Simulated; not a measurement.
# GeH₃F (singlet): the correlation ladder at distance Ge1–F2 = 3.264 Å, cc-pVDZ, part 2 of 2

Gaussian basis; cc-pVDZ, core rule «outside noble gas», up to 15 orbitals frozen. The steps go on from the part before.

**8. CCSDT(Q) on UHF**

Contents of in.yaml:

```yaml
crystal:
  periodic: [false, false, false]
  atoms:
    - {symbol: Ge, position_ang: [-0.641350, -0.004588, 0.002948]}
    - {symbol: F, position_ang: [2.622532, 0.018759, -0.012055]}
    - {symbol: H, position_ang: [-1.080775, 1.464277, 0.005888]}
    - {symbol: H, position_ang: [-1.059123, -0.744419, 1.279186]}
    - {symbol: H, position_ang: [-1.070854, -0.742825, -1.270315]}
basis:
  gaussian: {orbitals: cc-pVDZ}
magnetization: {spin_polarized: true, initial_magnetization: 0}
correlation: {method: ccsdt_q, electrons: outside_noble_gas}
```

The run is started by

```
> dft run in.yaml --threads 1 --pin off --events-out ev --progress --plain --max-ram 2393MiB
```

What it wrote (excerpt; [...] marks lines left out):

```text
Functional definition: HF
  name "HF"
  cite "Fock, Z. Phys. 61, 126 (1930) doi:10.1007/BF01340294"
  parent pbe
[...]
1042 factors; integrals over basis functions are off by at most 1.3e-7 eV
[...]
mean field -59223.19001086 eV, -2176.4120899792 hartree, gradient 1.1e-6 eV, S^2 0.962852; 12 other end points of the search recorded, 0 dependent functions left out
determinant -59223.19001086 eV, -2176.4120899792 hartree, with singles and doubles -59230.62827350 eV, -2176.6854410894 hartree
determinant -59223.02439205 eV, -2176.4060036000 hartree, with singles and doubles -59230.34072538 eV, -2176.6748738907 hartree
determinant -59220.95968196 eV, -2176.3301269039 hartree, with singles and doubles -59230.33488787 eV, -2176.6746593661 hartree
determinant -59223.19001086 eV, -2176.4120899792 hartree, with singles and doubles -59230.65884302 eV, -2176.6865644986 hartree
determinant -59223.02439205 eV, -2176.4060036000 hartree, with singles and doubles -59230.34094455 eV, -2176.6748819452 hartree
determinant -59220.95968196 eV, -2176.3301269039 hartree, with singles and doubles -59230.36324351 eV, -2176.6757014168 hartree
15 core orbitals not correlated: weight in the atoms' cores, before any rotation towards them, 0.998 or more for the frozen orbitals, at most 0.001 for the correlated occupied ones
reference -59223.19001086 eV, -2176.4120899792 hartree; 7, 7 occupied and 34, 34 virtual orbitals, 1042 factors
second order -6.39076058 eV of doubles, -0.00000000 eV of singles
cycle   1  -7.11492028 eV  change   -7.2e-1 eV  update   7.1e-2
[...]
cycle  38  -7.72831729 eV  change    8.4e-8 eV  update   1.4e-7
perturbative correction -0.04927053 eV, -0.0018106586 hartree
WARN: these amplitudes may be one of several solutions (largest doubles amplitude 0.60, level shift 0.00 eV)
Total energy: -59230.96759869 eV, -2176.6979110599 hartree
```

Wall time 53 s (1 thread of Intel Xeon 6975P-C, shared host); peak memory 0.65 GiB.

From the report: ⟨S²⟩ of the determinant 0.963 (pure singlet: 0.00); correlation -7.7776 eV; T1 0.075; largest double amplitude 0.60. The determinant is far from a pure spin state, so its energy mixes those of several spin states (harmless only where they are near-degenerate, as at dissociation). The report flags that the cluster equations may have other roots.

**9. CASSCF and MRCISD+Q, 2 electrons in 2 orbitals**

Changes to in.yaml since step 8:

```diff
@@ -10,3 +10,2 @@
   gaussian: {orbitals: cc-pVDZ}
-magnetization: {spin_polarized: true, initial_magnetization: 0}
-correlation: {method: ccsdt_q, electrons: outside_noble_gas}
+correlation: {method: fic_mrcisd_q, electrons: outside_noble_gas, active_space: {window: {electrons: 2, orbitals: 2}}}
```

Launched as before.

What it wrote (excerpt; [...] marks lines left out):

```text
Functional definition: HF
  name "HF"
  cite "Fock, Z. Phys. 61, 126 (1930) doi:10.1007/BF01340294"
  parent pbe
[...]
585 factors; integrals over basis functions are off by at most 9.9e-4 eV
[...]
mean field -59220.95957627 eV, -2176.3301230197 hartree, gradient 1.9e-6 eV, S^2 0.000000; 0 other end points of the search recorded, 0 dependent functions left out; unrestricted orbitals would lower it
reference -59220.95957627 eV, -2176.3301230197 hartree; 22, 22 occupied and 34, 34 virtual orbitals, 585 factors
state -59223.27640272 eV, -2176.4152648213 hartree
contracted CI cycle   1: correlation 0.00000000 eV, 0.0000000000 hartree, residual 2.95e1 eV
contracted CI cycle   2: correlation -6.87373785 eV, -0.2526052068 hartree, residual 3.11e0 eV
contracted CI cycle   3: correlation -6.98875133 eV, -0.2568318741 hartree, residual 7.60e-1 eV
contracted CI cycle   4: correlation -6.99568488 eV, -0.2570866774 hartree, residual 1.72e-1 eV
contracted CI cycle   5: correlation -6.99613322 eV, -0.2571031538 hartree, residual 4.87e-2 eV
contracted CI cycle   6: correlation -6.99617640 eV, -0.2571047404 hartree, residual 1.90e-2 eV
contracted CI cycle   7: correlation -6.99618308 eV, -0.2571049858 hartree, residual 8.39e-3 eV
contracted CI cycle   8: correlation -6.99618428 eV, -0.2571050302 hartree, residual 3.09e-3 eV
contracted CI cycle   9: correlation -6.99618444 eV, -0.2571050359 hartree, residual 9.79e-4 eV
contracted CI cycle  10: correlation -6.99618445 eV, -0.2571050365 hartree, residual 3.76e-4 eV
state -59223.27640272 eV, -2176.4152648213 hartree; corrected -59230.86304157 eV, -2176.6940686566 hartree
Total energy: -59230.86304157 eV, -2176.6940686566 hartree
```

It took 1.2 s on 1 thread of Intel Xeon 6975P-C, shared host.

From the report: 4 determinants; active occupations 1.45, 0.55.

**10. CASSCF and NEVPT2, 2 electrons in 2 orbitals**

Changes to in.yaml since step 9:

```diff
@@ -10,2 +10,2 @@
   gaussian: {orbitals: cc-pVDZ}
-correlation: {method: fic_mrcisd_q, electrons: outside_noble_gas, active_space: {window: {electrons: 2, orbitals: 2}}}
+correlation: {method: sc_nevpt2, electrons: outside_noble_gas, active_space: {window: {electrons: 2, orbitals: 2}}}
```

Same command.

What it wrote:

```text
Functional definition: HF
  name "HF"
  cite "Fock, Z. Phys. 61, 126 (1930) doi:10.1007/BF01340294"
  parent pbe
  exchange = exact_x
  correlation = 0
585 factors; integrals over basis functions are off by at most 9.9e-4 eV
mean field evaluation 1: about -59217.1441 eV, gradient 4.1e1 eV
mean field evaluation 2: about -59217.1442 eV, gradient 4.1e1 eV
mean field evaluation 4: about -59220.8552 eV, gradient 5.4e0 eV
mean field evaluation 8: about -59220.9595 eV, gradient 1.4e-1 eV
mean field -59220.95957627 eV, -2176.3301230197 hartree, gradient 1.9e-6 eV, S^2 0.000000; 0 other end points of the search recorded, 0 dependent functions left out; unrestricted orbitals would lower it
reference -59220.95957627 eV, -2176.3301230197 hartree; 22, 22 occupied and 34, 34 virtual orbitals, 585 factors
state -59223.27640272 eV, -2176.4152648213 hartree
state -59223.27640272 eV, -2176.4152648213 hartree; corrected -59229.86841122 eV, -2176.6575166657 hartree
Total energy: -59229.86841122 eV, -2176.6575166657 hartree
```

Wall time 0.99 s (1 thread of Intel Xeon 6975P-C, shared host).

From the report: 4 determinants; active occupations 1.45, 0.55.

**11. CASSCF and NEVPT2, 14 electrons in 11 orbitals**

Changes to in.yaml since step 10:

```diff
@@ -10,2 +10,2 @@
   gaussian: {orbitals: cc-pVDZ}
-correlation: {method: sc_nevpt2, electrons: outside_noble_gas, active_space: {window: {electrons: 2, orbitals: 2}}}
+correlation: {method: sc_nevpt2, electrons: outside_noble_gas, active_space: {window: {electrons: 14, orbitals: 11}, shells: [{species: F, l: s, shell: 2}, {species: F, l: p, shell: 2}, {species: Ge, l: s, shell: 4}, {species: Ge, l: p, shell: 4}, {species: H, l: s, shell: 1}]}}
```

Launched as before.

What it wrote:

```text
Functional definition: HF
  name "HF"
  cite "Fock, Z. Phys. 61, 126 (1930) doi:10.1007/BF01340294"
  parent pbe
  exchange = exact_x
  correlation = 0
1042 factors; integrals over basis functions are off by at most 1.3e-7 eV
mean field evaluation 1: about -59217.1294 eV, gradient 4.1e1 eV
mean field evaluation 2: about -59217.1390 eV, gradient 4.1e1 eV
mean field evaluation 4: about -59220.8410 eV, gradient 5.3e0 eV
mean field evaluation 8: about -59220.9591 eV, gradient 4.4e-1 eV
mean field evaluation 16: about -59220.9597 eV, gradient 2.6e-6 eV
mean field -59220.95968196 eV, -2176.3301269039 hartree, gradient 2.6e-6 eV, S^2 0.000000; 0 other end points of the search recorded, 0 dependent functions left out; unrestricted orbitals would lower it
reference -59220.95968196 eV, -2176.3301269039 hartree; 22, 22 occupied and 34, 34 virtual orbitals, 1042 factors
state -59224.52293256 eV, -2176.4610739481 hartree
state -59224.52293256 eV, -2176.4610739481 hartree; corrected -59229.59266127 eV, -2176.6473830417 hartree
Total energy: -59229.59266127 eV, -2176.6473830417 hartree
Checks for a lower state left out: starts, orbital_swaps
```

Wall time 6 s (1 thread of Intel Xeon 6975P-C, shared host).

From the report: 54,692 determinants; active occupations 2.00, 2.00, 2.00, 1.98, 1.97, 1.97, 1.46, 0.54, 0.03, 0.02, 0.02.

**12. How many determinants matter**

Natural occupations of the CASSCF valence state about the gap (report; correlated orbitals 3 to 11): 2.000, 1.985, 1.971, 1.971, 1.461, 0.541, 0.031, 0.020, 0.020. The count of effectively unpaired electrons, Σ n²(2 − n)², is 1.26; a single determinant of this spin has 0.

**13. The ladder**

No level here is safe as a reference; RCCSDT(Q) serves as a yardstick only. Rows without a time come out of other runs: HF, MP2 and CCSD of CCSD(T), CCSDT of CCSDT(Q), CASSCF and MRCISD of the multireference runs.

Differences are taken before rounding.

| method | energy from the lowest RHF (meV) | from RCCSDT(Q) (meV) | time |
| --- | --- | --- | --- |
| RHF | 0.0 | +10047.7 |  |
| UHF | -2230.3 | +7817.4 |  |
| RMP2 | -8467.0 | +1580.7 |  |
| UMP2 | -8621.0 | +1426.7 |  |
| CISD | -8282.1 | +1765.6 | 1.1 s |
| RCCSD | -9403.5 | +644.2 |  |
| UCCSD | -9699.1 | +348.6 |  |
| RCCSD(T) | -10245.5 | -197.8 | 0.93 s |
| UCCSD(T) | -9810.0 | +237.7 | 11 s |
| BCCD(T) | -9899.6 | +148.1 | 1.2 s |
| RCCSDT | -9956.9 | +90.8 |  |
| UCCSDT | -9958.8 | +89.0 |  |
| RCCSDT(Q) | -10047.7 | 0 | 10 s |
| UCCSDT(Q) | -10008.0 | +39.7 | 53 s |
| CASSCF pair | -2316.8 | +7730.9 |  |
| NEVPT2 pair | -8908.8 | +1138.9 | 0.99 s |
| MRCISD pair | -9313.0 | +734.7 |  |
| MRCISD+Q pair | -9903.5 | +144.3 | 1.2 s |
| CASSCF valence | -3563.4 | +6484.4 |  |
| NEVPT2 valence | -8633.1 | +1414.6 | 6 s |

Among the levels timed on like hardware and quicker than the yardstick, those that no quicker one beats, quickest first: RCCSD(T) (0.93 s, -197.8 meV); MRCISD+Q pair (1.2 s, +144.3 meV).

The program flags RCCSD(T), BCCD(T), RCCSDT(Q), UCCSDT(Q) as in doubt (see the logs), so the zero of the table is itself unsure.

**14. Summary of results**

What follows sums up all 2 parts.

| quantity | value |
| --- | --- |
| RCCSDT(Q) below the RHF energy | -10.0477 eV |
| RMP2 from RCCSDT(Q) | +1580.7 meV |
| UMP2 from RCCSDT(Q) | +1426.7 meV |
| RCCSD from RCCSDT(Q) | +644.2 meV |
| RCCSD(T) from RCCSDT(Q) | -197.8 meV |
| UCCSD(T) from RCCSDT(Q) | +237.7 meV |
| UCCSDT(Q) from RCCSDT(Q) | +39.7 meV |
| NEVPT2 pair from RCCSDT(Q) | +1138.9 meV |
| MRCISD+Q pair from RCCSDT(Q) | +144.3 meV |
| NEVPT2 valence from RCCSDT(Q) | +1414.6 meV |
| T1 diagnostic | 0.091 |
| effectively unpaired electrons | 1.26 |

In words: RCCSD(T) misses by -197.8 meV, 2.0 % of the correlation energy. CCSD(T) misses by -197.8 meV on the restricted determinant and by +237.7 meV on the unrestricted one; the two need not hold the same state or core. The occupations show strong static correlation (1.3 unpaired electrons where one determinant has 0). Warnings: restricted reference is unstable; spin contamination; large T1 diagnostic.
